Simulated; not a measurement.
# Al(001) (P6_3/mmc bulk, slab 19 Å thick) with one adsorbed N in a 2 × 2 cell: simulated STM, part 2 of 4

The task: relax Al(001) (P6_3/mmc bulk, slab 19 Å thick) with one adsorbed N in a 2 × 2 cell and compute the vacuum tail of its states by energy, as an STM tip samples it, and see how charge moves on adsorption.

DFT PBE, scalar-relativistic, plane waves, PAW. Earlier steps stand in the parts before.

## Step 3: Densities by energy window

The windows are in eV from the zero of bias; a denser mesh resolves them.

File input.yaml:

```yaml
crystal:
  lattice:
    - [5.65415404, 0.0, 0.0]
    - [-2.82707702, 4.89664104, 0.0]
    - [0.0, 0.0, 39.6719863132]
  atoms:
    - { symbol: Al, position: [0.1666666649, 0.3333333324, 0.2520670359] }
    - { symbol: Al, position: [0.1666666647, 0.8333333323, 0.2520670359] }
    - { symbol: Al, position: [0.666666665, 0.3333333323, 0.2520670359] }
    - { symbol: Al, position: [0.6666666648, 0.8333333322, 0.2520670359] }
    - { symbol: Al, position: [0.0, 0.0, 0.3099541922] }
    - { symbol: Al, position: [-2.0e-10, 0.4999999999, 0.3099541922] }
    - { symbol: Al, position: [0.5000000001, -1.0e-10, 0.3099541922] }
    - { symbol: Al, position: [0.4999999999, 0.4999999998, 0.3099541922] }
    - { symbol: Al, position: [0.333333335, 0.1666666674, 0.3678413393] }
    - { symbol: Al, position: [0.3333333348, 0.6666666673, 0.3678413393] }
    - { symbol: Al, position: [0.8333333351, 0.1666666673, 0.3678413393] }
    - { symbol: Al, position: [0.8333333349, 0.6666666672, 0.3678413393] }
    - { symbol: Al, position: [0.0, 0.0, 0.4257284956] }
    - { symbol: Al, position: [-2.0e-10, 0.4999999999, 0.4257284956] }
    - { symbol: Al, position: [0.5000000001, -1.0e-10, 0.4257284956] }
    - { symbol: Al, position: [0.4999999999, 0.4999999998, 0.4257284956] }
    - { symbol: Al, position: [0.1653491539, 0.3326745769, 0.4843974786] }
    - { symbol: Al, position: [0.1643014421, 0.832150721, 0.4847325993] }
    - { symbol: Al, position: [0.6651760904, 0.3334189365, 0.4847840646] }
    - { symbol: Al, position: [0.6651760902, 0.8317571533, 0.4847840646] }
    - { symbol: Al, position: [-0.0028149733, -0.0008528926, 0.5441255749] }
    - { symbol: Al, position: [-0.0028149735, 0.4980379192, 0.5441255749] }
    - { symbol: Al, position: [0.4972098798, -0.0013950603, 0.5441250739] }
    - { symbol: Al, position: [0.496279545, 0.4981397723, 0.5440575914] }
    - { symbol: Al, position: [0.3294203897, 0.1645280311, 0.604178647] }
    - { symbol: Al, position: [0.3294203894, 0.6648923582, 0.604178647] }
    - { symbol: Al, position: [0.8271441943, 0.1635720968, 0.6041532704] }
    - { symbol: Al, position: [0.8282539172, 0.6641269583, 0.6031433866] }
    - { symbol: Al, position: [-0.0089845815, -0.0074208939, 0.6626705027] }
    - { symbol: Al, position: [-0.0089845818, 0.4984363122, 0.6626705027] }
    - { symbol: Al, position: [0.4931916452, -0.0034041775, 0.6638981763] }
    - { symbol: Al, position: [0.4967261548, 0.4983630772, 0.6626857041] }
    - { symbol: Al, position: [0.1594048688, 0.3297024344, 0.7181679292] }
    - { symbol: Al, position: [0.1698905579, 0.8349452789, 0.7259608118] }
    - { symbol: Al, position: [0.6540068997, 0.3189627602, 0.7260123443] }
    - { symbol: Al, position: [0.6540068995, 0.835044139, 0.7260123443] }
    - { symbol: "N", position: [0.8260002873, 0.6630001434, 0.7446801042] }
basis:
  ecutwfc: 420.0
  fft_grid_basis: typed
kpoints:
  mp_grid: { grid: [12, 12, 1] }
hamiltonian:
  xc: pbe
  pseudopotentials: { kind: paw }
scf:
  occupations: { method: gaussian, width: 0.1 }
output:
  forces: true
  eigenvalues: true
  band_densities:
    - { e_range: [-2.0, -1.0] }
    - { e_range: [-1.0, -0.5] }
    - { e_range: [-0.5, -0.25] }
    - { e_range: [-0.25, 0.0] }
    - { e_range: [0.0, 0.25] }
    - { e_range: [0.25, 0.5] }
    - { e_range: [0.5, 1.0] }
    - { e_range: [1.0, 1.5] }
  band_residual_tolerance: 1.0e-05
  write_potential: true
  elf: true
  write_density: true
  volumetric_format: npy
efield:
  axis: 3
  dipole_correction: true
  ramp_width: 0.04
checkpoint:
  read: start.run
  write: ck
  compress: false
  write_wavefunctions: false
  write_every: 100000
```

The run is started by

```
$ dft run input.yaml --threads 4 --pin off --max-ram 8847MiB --backend cpu --events-out ev --progress --plain --runs-dir out
```

Log:

```text
Warning: checkpoint.read: spin treatment differs: saved collinear, current unpolarized; the saved charge density seeds this run and the saved magnetisation is not carried: this deck is unpolarised; the saved density holds an absolute magnetisation of 4.7e-5 μB; saved orbitals and DFT+U occupations are not carried; the saved PAW projector densities are carried summed over spin
Warning: RAYON_NUM_THREADS=4 ignored (pool sized by the plan → 4); use --threads N
[... 9 set-up lines as earlier in the session ...]
Crystal: 37 atoms, lattice volume = 1098.373 Å³
Basis set: ecut = 420 eV, 21481 PW (Γ), exchange–correlation on 80×80×540 points (8 copies of the dense FFT grid, shifted against one another)
Bands: 94, of which v1, the nominal top of the filled ones, is band 57 counted from 1 (56 counted from 0)
[... 1 set-up line as earlier in the session ...]
Space group: Cm (ITA 8), of the structure as read, at distance tolerance 1.0e-4 Å
k-points: 43 of 144 (time reversal used)
[... 5 set-up lines as earlier in the session ...]
Initial density: read from a saved state, or passed on in memory by an earlier SCF of this step, an earlier step, the calling program or the single point that the run made first
[... 2 set-up lines as earlier in the session ...]
iter 1 solved again at ethr=3.39e-5 eV; its pass at ethr=3.10e-3 eV (dr2=3.83e-2 eV) is discarded
SCF iter   1: F=—  HF=-19731.970091 eV  |F-HF|=—  |Δ(HF+E_count)|=         —  Δρ=3.91e-4  dr2=3.78e-2  ethr=3.39e-5  p=-0.081 e·Å  D=-1.34e-2 V/Å  ΔV_dip=0.53 eV  dr2_dipole=1.71e-2  V_vac-E_F(+/−)=4.58/4.05 eV  ⟨swp⟩=5.8  Hψ=34573  notcnv=0  defer=54
efield: sawtooth ramp at fractional position 0.9800 (handed on by an earlier solve), width 0.0400; the density the first Hamiltonian is built on has a dipole p = -0.081 e·Å; the dipole correction subtracts the counter field D = -1.34e-2 V/Å, which shifts the + side's vacuum level by +0.53 eV against the − side's; the planar-averaged density in the ramp window peaks in size at 1.8e-7 e/Å³
preconditioner: auto → LDOS  [metal: Δε(μ)=0.023 eV  Ē_g=6.850 eV  σ=0.100 eV  W_gap=0.13  n_scr=124 (ndim 8)  ℏωp=11.9 eV  f_vac=0.409  D(μ)=14.49/eV (n_scr^D=84)  β→1.0]
SCF iter   2: F=—  HF=-19731.968498 eV  |F-HF|=—  |Δ(HF+E_count)|=   1.59e-3  Δρ=1.49e-4  dr2=6.67e-4  ethr=3.34e-5  p=-0.084 e·Å  D=-1.38e-2 V/Å  ΔV_dip=0.55 eV  dr2_dipole=4.39e-5  V_vac-E_F(+/−)=4.61/4.06 eV  ⟨swp⟩=1.5  Hψ=4268  notcnv=0  defer=39
SCF iter   3: F=—  HF=-19731.968494 eV  |F-HF|=—  |Δ(HF+E_count)|=   4.51e-6  Δρ=3.08e-5  dr2=3.80e-5  ethr=5.90e-7  p=-0.084 e·Å  D=-1.38e-2 V/Å  ΔV_dip=0.55 eV  dr2_dipole=2.63e-6  V_vac-E_F(+/−)=4.61/4.06 eV  ⟨swp⟩=2.5  Hψ=6663  notcnv=0  defer=38
SCF iter   4: F=—  HF=-19731.968813 eV  |F-HF|=—  |Δ(HF+E_count)|=   3.19e-4  Δρ=6.80e-6  dr2=9.83e-7  ethr=3.36e-8  p=-0.084 e·Å  D=-1.38e-2 V/Å  ΔV_dip=0.55 eV  dr2_dipole=4.79e-8  V_vac-E_F(+/−)=4.61/4.06 eV  ⟨swp⟩=2.7  Hψ=6336  notcnv=0  defer=38
SCF iter   5: F=-19731.968814 eV  HF=-19731.968814 eV  |F-HF|=7.72e-8  |Δ(HF+E_count)|=   6.45e-7  Δρ=1.87e-6  dr2=9.91e-8  ethr=8.85e-11  p=-0.084 e·Å  D=-1.38e-2 V/Å  ΔV_dip=0.55 eV  dr2_dipole=5.80e-10  V_vac-E_F(+/−)=4.61/4.06 eV  ⟨swp⟩=77.9  Hψ=55054  notcnv=0
SCF 1 converged in 5 iterations: F = -19731.968814 eV  dr2 = 9.91e-8
WARN: The output density's exchange-correlation potential varies sharply where the density is thin. Do not read a vacuum level from v_tot or v_xc, or from such a field of the output density. On a cell that repeats whose density bears no net charge and no dipole along the vacuum's axis use v_es (v_loc + v_h of the components); under efield.dipole_correction with no amplitude use v_es + v_field, which holds any external_charges[].barrier, or the levels of the report's work_function block, which leave it out; under a non-zero efield.amplitude the vacuum is tilted and has no level; on a cell that repeats and bears such a dipole with no correction it is tilted too, and efield.dipole_correction with no amplitude gives each side of its ramp a level where efield: is served; in a cell that repeats whose density bears a net charge (total_charge, or a fill off its count) it is curved and has none; of a slab under crystal.periodic whose density bears no net charge use v_es, which has a level on each side, short of where the two are joined; of another it falls or rises all the way out and has none; of a slab beside external_charges read slab_vacuum_level instead, which it has where they leave it neutral. The grid or the basis barely resolves most such structure, and the values can differ between equally converged runs; as a rule a tighter scf.convergence.dr2_threshold does not remove it. Where the density itself ripples (under the LDA too) a higher basis.ecutwfc lessens it. The files hold the spikes' plane waves up to the density's cutoff. Files: v_tot_of_output_density and the like, and their columns of v_z.tsv (output.write_potential); v_xc_of_output_density and the like, and their columns of v_comp_z.tsv (output.write_potential_components). Measured: with its Gaussian average of σ = 0.25 Å subtracted twice, the exchange-correlation potential is over 0.1 eV at 10 of the grid points where the equally averaged density (valence and model cores) is under 1e-3 e/Å³, and 0.175 eV at the most among them, at an averaged density of 2.9e-8 e/Å³. The input density's (outcome.potential() and, of a run that writes arrays, v_tot and v_xc) is over 0.1 eV, so measured, at 142 points of its own thin density, 0.169 eV at the most. See output.write_potential in the manual, Limitations
SCF converged after 5 iterations
Free energy (F): -19731.968814 eV
Harris-Foulkes:  -19731.968814 eV  (|F-HF|=7.72e-8)
Internal energy: -19731.896164 eV  (E = F + TS)
E sigma→0 (E₀):  -19731.932489 eV
Entropy (-TS):   -0.072650 eV (-1.964 meV/atom)
Fermi energy:    2.373559 eV
Dipole field:    D = -0.013806 V/Å  (p = -0.083801 e·Å, saw-weighted, corrected)
Work function:   Φ+ = 4.6107 eV   Φ− = 4.0630 eV
Levels:          The Fermi level and band energies are counted from a zero that moves with the ramp; work functions are not
--- Per-component energies (eV) ---
  E_band       = -242.502077
  E_kinetic    = 951.660775
  E_local      = -55916.688818  (includes V_loc(G=0)·N_el)
  E_nonlocal   = 420.540162
  E_hartree    = 27785.036179
  E_xc         = -1488.736608
  E_vxc        = -1116.113818  (∫ρ·V_xc dr)
  E_paw        = -16952.513231  (= ΣΔE_a)
  E_vpaw       = -151.818591  (= ΣTr[D̂ρ^β])
  E_aug_tail   = 0.000017  (compensation charges beyond the density's cutoff)
  E_efield     = 0.000578  (sawtooth field / dipole correction)
  E_vefield    = -0.148319  (∫n·V_field dr)
  E_ewald      = 25468.804782
  E_smearing   = -0.072650  (= −TS)
  E_closure    = -0.000000  (closes the sum)
  Σ components = -19731.968814   (vs F -19731.968814, Δ=0.00e0)
--- Forces (eV/Å), atoms counted from 1 ---
  atom   1  Al     0.00033363     0.00019262    -0.20709140
  atom   2  Al    -0.02014332    -0.01162975    -0.22806523
  atom   3  Al    -0.00054307     0.02300690    -0.22797981
  atom   4  Al     0.01965302    -0.01197376    -0.22797981
  atom   5  Al    -0.00094030    -0.01134733     0.03844294
  atom   6  Al    -0.01029723     0.00485935     0.03844294
  atom   7  Al    -0.00039089    -0.00022568     0.04061570
  atom   8  Al     0.00967557     0.00558619     0.03780210
  atom   9  Al     0.00392802    -0.00130927    -0.02875546
  atom  10  Al     0.00083015     0.00405640    -0.02875546
  atom  11  Al    -0.00349266    -0.00201649    -0.02979637
  atom  12  Al    -0.00084585    -0.00048835    -0.02802177
  atom  13  Al    -0.00434663    -0.01329267     0.15465619
  atom  14  Al    -0.01368510     0.00288204     0.15465619
  atom  15  Al    -0.00079188    -0.00045719     0.17312483
  atom  16  Al     0.00831016     0.00479787     0.15194148
  atom  17  Al    -0.01401337    -0.00809062     0.04397034
  atom  18  Al     0.02905721     0.01677619     0.03287118
  atom  19  Al     0.01640547    -0.04202682     0.01987529
  atom  20  Al    -0.02819356     0.03522097     0.01987529
  atom  21  Al     0.00923979     0.00843492     0.01119211
  atom  22  Al     0.01192475     0.00378444     0.01119211
  atom  23  Al    -0.00958685    -0.00553497    -0.00491131
  atom  24  Al    -0.00999197    -0.00576887     0.01807752
  atom  25  Al    -0.04137383    -0.00860733    -0.01684008
  atom  26  Al    -0.02814108    -0.03152712    -0.01684008
  atom  27  Al     0.04399060     0.02539799    -0.01126043
  atom  28  Al     0.01835606     0.01059788    -0.06089159
  atom  29  Al     0.00557283     0.01962626     0.03296855
  atom  30  Al     0.01978325    -0.00498692     0.03296855
  atom  31  Al    -0.00229895    -0.00132730     0.03529090
  atom  32  Al    -0.01133637    -0.00654506     0.04215126
  atom  33  Al    -0.00003018    -0.00001743    -0.00941350
  atom  34  Al    -0.00831338    -0.00479973     0.01152363
  atom  35  Al     0.00019149     0.01203561     0.00936449
  atom  36  Al     0.01051889    -0.00585197     0.00936449
  atom  37  N      0.00098689     0.00056978     0.00619160
  max |Σ_I F_I| component: 4.26e-5 eV/Å
--- Band table (eV; the first three rows and the last of 43) ---
  k-point 0: bands = ["-12.2915", "-8.8256", "-8.5547", "-8.1340", "-7.5582", "-6.8241", "-5.9957", "-5.0590", "-3.9818", "-2.9413", "-2.9410", "-2.8595", "-2.8326", "-2.8297", "-2.8296", "-2.7709", "-2.7634", "-2.7618", "-2.5898", "-2.5514", "-2.5474", "-2.5273", "-2.4951", "-2.4919", "-2.2173", "-2.1985", "-2.1973", "-2.1656", "-2.0797", "-2.0772", "-1.8236", "-1.7629", "-1.7448", "-1.7428", "-1.5404", "-1.5304", "-1.5277", "-1.1820", "-0.8662", "-0.8516", "-0.7874", "-0.5692", "-0.5597", "-0.4983", "-0.2232", "-0.2077", "-0.2075", "0.0605", "0.1907", "0.1959", "0.2888", "0.4379", "0.4447", "0.9753", "1.3287", "1.3306", "1.4089", "1.6297", "1.7973", "1.8755", "1.8762", "2.3672", "2.3691", "2.6316", "2.9306", "3.0000", "3.0066", "3.1481", "3.5542", "3.5564", "3.8413", "3.9611", "4.1676", "4.1711", "4.5325", "4.8072", "4.8091", "5.2157", "5.4098", "5.5119", "5.5127", "5.7814", "6.1483", "6.1512", "6.2841", "6.6823", "6.7954", "6.9109", "6.9363", "6.9400", "7.2989", "7.3971", "7.3974", "7.5266"]
  k-point 1: bands = ["-12.2884", "-8.7828", "-8.5123", "-8.0921", "-7.5171", "-6.7849", "-5.9594", "-5.0278", "-3.9698", "-3.7461", "-3.5108", "-3.2603", "-3.2550", "-3.1868", "-3.1085", "-3.0286", "-2.8921", "-2.8576", "-2.7143", "-2.6099", "-2.4959", "-2.4182", "-2.2766", "-2.2758", "-2.1271", "-2.0794", "-2.0338", "-1.9408", "-1.8571", "-1.7872", "-1.7325", "-1.7033", "-1.6454", "-1.5718", "-1.4216", "-1.3937", "-1.2769", "-1.1322", "-0.8215", "-0.7878", "-0.6744", "-0.4983", "-0.4739", "-0.3701", "-0.2147", "-0.1544", "-0.0039", "0.1279", "0.2012", "0.2428", "0.4002", "0.5054", "0.5111", "1.1449", "1.3105", "1.3863", "1.5149", "1.5579", "1.9190", "1.9212", "2.1043", "2.3927", "2.4341", "2.5552", "2.9013", "2.9908", "3.0216", "3.3125", "3.4980", "3.5907", "3.7554", "4.2732", "4.3027", "4.3514", "4.6135", "4.8078", "4.8124", "4.9447", "5.5271", "5.5558", "5.6057", "5.9193", "6.1678", "6.1929", "6.2691", "6.4947", "6.7404", "6.7556", "6.8554", "7.0716", "7.2908", "7.3358", "7.3808", "7.4242"]
  k-point 2: bands = ["-12.2800", "-8.6545", "-8.3851", "-7.9665", "-7.3942", "-6.6676", "-5.8519", "-4.9399", "-4.6125", "-4.3679", "-4.0328", "-3.8562", "-3.6256", "-3.6228", "-3.4770", "-3.4300", "-3.3642", "-3.1414", "-3.0195", "-2.9846", "-2.7713", "-2.6569", "-2.4186", "-2.3266", "-2.2583", "-1.9307", "-1.7073", "-1.7012", "-1.6407", "-1.6021", "-1.5166", "-1.4467", "-1.4149", "-1.1706", "-1.1516", "-1.0581", "-0.8436", "-0.7440", "-0.5865", "-0.5406", "-0.3276", "-0.3164", "-0.2452", "0.0174", "0.0438", "0.0495", "0.2302", "0.2818", "0.4133", "0.5332", "0.5852", "0.6766", "0.8605", "1.2745", "1.5556", "1.5593", "1.6807", "1.8365", "2.0414", "2.0669", "2.2498", "2.4476", "2.5758", "2.7952", "2.9999", "3.0270", "3.1590", "3.4005", "3.7250", "3.7371", "3.9519", "4.3424", "4.4110", "4.5493", "4.7485", "4.8828", "5.0215", "5.0851", "5.5228", "5.5810", "5.6910", "5.9213", "5.9296", "6.0044", "6.1972", "6.2307", "6.4862", "6.5538", "6.5629", "6.6674", "6.7478", "6.8122", "6.8751", "6.9896"]
  k-point 42: bands = ["-12.2452", "-7.2950", "-7.2931", "-7.0492", "-7.0270", "-6.6724", "-6.6021", "-6.1606", "-6.0240", "-5.5253", "-5.2862", "-4.7657", "-4.4697", "-4.2826", "-4.2802", "-4.0641", "-4.0308", "-3.8657", "-3.7338", "-3.6873", "-3.4874", "-3.3222", "-3.0812", "-2.8465", "-2.7916", "-2.5754", "-2.2437", "-2.0736", "-1.7572", "-1.7086", "-1.2498", "-1.1797", "-0.8707", "-0.7763", "-0.3634", "-0.0968", "0.0810", "0.1119", "0.5715", "0.7941", "1.1133", "1.2260", "1.3248", "1.4834", "1.5734", "1.5763", "1.8044", "1.8180", "1.8658", "1.8763", "2.0319", "2.0946", "2.1101", "2.1975", "2.2697", "2.2988", "2.3144", "2.5285", "2.7138", "2.8094", "2.8503", "2.9720", "3.0679", "3.1706", "3.2356", "3.7768", "3.8359", "3.9198", "3.9646", "4.1273", "4.1598", "4.2911", "4.3895", "4.4478", "4.6039", "4.6160", "4.6221", "4.7835", "4.8589", "4.9682", "5.2192", "5.2572", "5.3544", "5.4107", "5.4248", "5.6063", "5.6278", "5.6972", "5.9565", "5.9675", "6.1225", "6.2153", "6.2890", "6.3419"]
--- Band densities, each state counted as filled ---
  window                                       electrons  max residual (eV)  cut levels
  e_range: [-2, -1]                            14.277778             3.5e-9           0
  e_range: [-1, -0.5]                           6.430556             3.5e-9           0
  e_range: [-0.5, -0.25]                        4.388889             3.5e-9           0
  e_range: [-0.25, 0]                           3.361111             5.5e-9           0
  e_range: [0, 0.25]                            3.458333             3.4e-6           0
  e_range: [0.25, 0.5]                          4.111111             3.5e-6           0
  e_range: [0.5, 1]                             7.916667             3.5e-6           0
  e_range: [1, 1.5]                             7.986111             3.5e-6           0
```

It took 4.8 min on 4 threads of Arm Neoverse V2, shared host; peak memory 4.5 GiB.

Read from this run: work function 4.61 eV (top face), 4.06 eV (bottom face); dipole along +c -0.084 e·Å per cell.

band_densities.tsv:

```
# window	n_electrons	max_residual_ev	n_cut_levels
# fermi_ev = 2.373559
# range_zeros_ev = 2.373559
# range_zeros_ev: from where a range's energies are measured, in spin up and in spin down where the run solves two channels
e_range_-2_-1	14.277778	3.496e-9	0
e_range_-1_-0.5	6.430556	3.535e-9	0
e_range_-0.5_-0.25	4.388889	3.510e-9	0
e_range_-0.25_0	3.361111	5.529e-9	0
e_range_0_0.25	3.458333	3.421e-6	0
e_range_0.25_0.5	4.111111	3.461e-6	0
e_range_0.5_1	7.916667	3.524e-6	0
e_range_1_1.5	7.986111	3.464e-6	0
```

## Step 4: STM images

The STM signal is simulated in the Tersoff–Hamann approximation, with heights counted from the topmost nucleus.

Images at several biases, each described by its contrast.

```
   bias  height (Å)  bright/dark                                                   brightest over
−2.00 V         3.0          2.7                                                  adsorbed N atom
−1.00 V         3.0          1.8                                                  adsorbed N atom
−0.50 V         3.0          1.9                                                  adsorbed N atom
−0.25 V         3.0          1.8  Al atoms about 2.5 Å below slab's top atoms away from adsorbate
+0.25 V         3.0            2  Al atoms about 2.5 Å below slab's top atoms away from adsorbate
+0.50 V         3.0            2  Al atoms about 2.5 Å below slab's top atoms away from adsorbate
+1.00 V         3.0          2.4  Al atoms about 2.5 Å below slab's top atoms away from adsorbate
+1.50 V         3.0          2.7  Al atoms about 2.5 Å below slab's top atoms away from adsorbate
```

The slab has states at the Fermi level, though not all of them need reach the top face. Its work function (top face) is 4.61 eV.

Constant-current image at a set point of 2.5 × 10⁻⁵ e/Å³, bias −0.25 V (filled states), over one surface cell. Columns run along a, rows up along b; exposed atoms at N (0.83, 0.66), Al (0.65, 0.84), Al (0.65, 0.32), Al (0.17, 0.83), Al (0.16, 0.33), Al (0.49, 1.00), Al (0.50, 0.50), Al (0.99, 0.50), Al (0.99, 0.99).

Values in pm, 9 rows by 11 columns:
```
 1.04  3.79  9.00 19.53 25.33 29.34 28.40 21.82 11.42  5.36  1.28
11.26  7.89 10.74 20.05 24.63 25.54 21.98 12.80  8.02 10.25 13.02
17.05  7.89  9.73 17.71 20.24 17.05 11.58  8.34 18.24 23.85 23.25
 7.48  3.19  8.53 13.88 12.49  4.69  2.35 14.05 25.64 26.68 17.56
 0.17  6.96 11.97 12.94  8.86  0.63  1.52 12.81 18.24 15.09  3.81
 6.77 13.56 15.54 12.94  8.34  2.66  3.58  8.34  8.02  4.77  3.09
13.34 15.68 15.54 12.94 10.95 10.36 11.58 12.80 11.42 10.34 11.29
11.90 11.62 11.97 13.88 16.25 20.24 21.98 21.82 18.63 15.90 12.83
 3.76  4.92  8.53 16.62 22.02 27.42 28.40 25.62 18.63 12.95  5.96
```

The brightest spots lie over the Al atoms about 2.5 Å below the slab's top atoms away from the adsorbate and the adsorbed N atom; the darkest points are over the Al atoms about 2.5 Å below the slab's top atoms next to the adsorbate. The corrugation is 30 pm at a mean tip height of 2.5 Å.

Constant-current image at a set point of 3.2 × 10⁻⁵ e/Å³, bias +0.25 V (empty states), over one surface cell. Columns run along a, rows up along b; exposed atoms at N (0.83, 0.66), Al (0.65, 0.84), Al (0.65, 0.32), Al (0.17, 0.83), Al (0.16, 0.33), Al (0.49, 1.00), Al (0.50, 0.50), Al (0.99, 0.50), Al (0.99, 0.99).

Values in pm, 9 rows by 11 columns:
```
 2.34  8.19 15.02 25.21 30.10 33.36 32.64 27.27 17.70 10.55  3.06
10.25 13.70 18.54 26.07 29.24 29.87 27.46 20.49 13.15 10.63  9.94
14.39 13.70 16.71 21.94 23.48 21.56 18.08 13.47 14.75 16.93 16.67
 7.54  5.99  8.67 11.54 10.80  6.83  5.54 10.89 17.89 18.57 12.81
 0.73  1.78  3.97  4.48  2.63  0.38  2.89 10.96 14.75 12.50  4.55
 1.40  1.91  2.43  1.75  1.22  3.81  8.03 13.47 13.15  9.63  3.36
 4.29  2.41  2.43  4.48  7.62 14.18 18.08 20.49 17.70 13.67  7.24
 3.58  1.61  3.97 11.54 17.49 24.80 27.46 27.27 22.23 16.85  8.07
 0.48  2.61  8.67 19.66 25.89 31.61 32.64 29.86 22.23 15.16  4.60
```

The brightest spots lie over the Al atoms about 2.5 Å below the slab's top atoms away from the adsorbate; the darkest points are over the Al atoms about 2.5 Å below the slab's top atoms next to the adsorbate. The corrugation is 34 pm at a mean tip height of 2.5 Å.

[end of part 2 of 4]
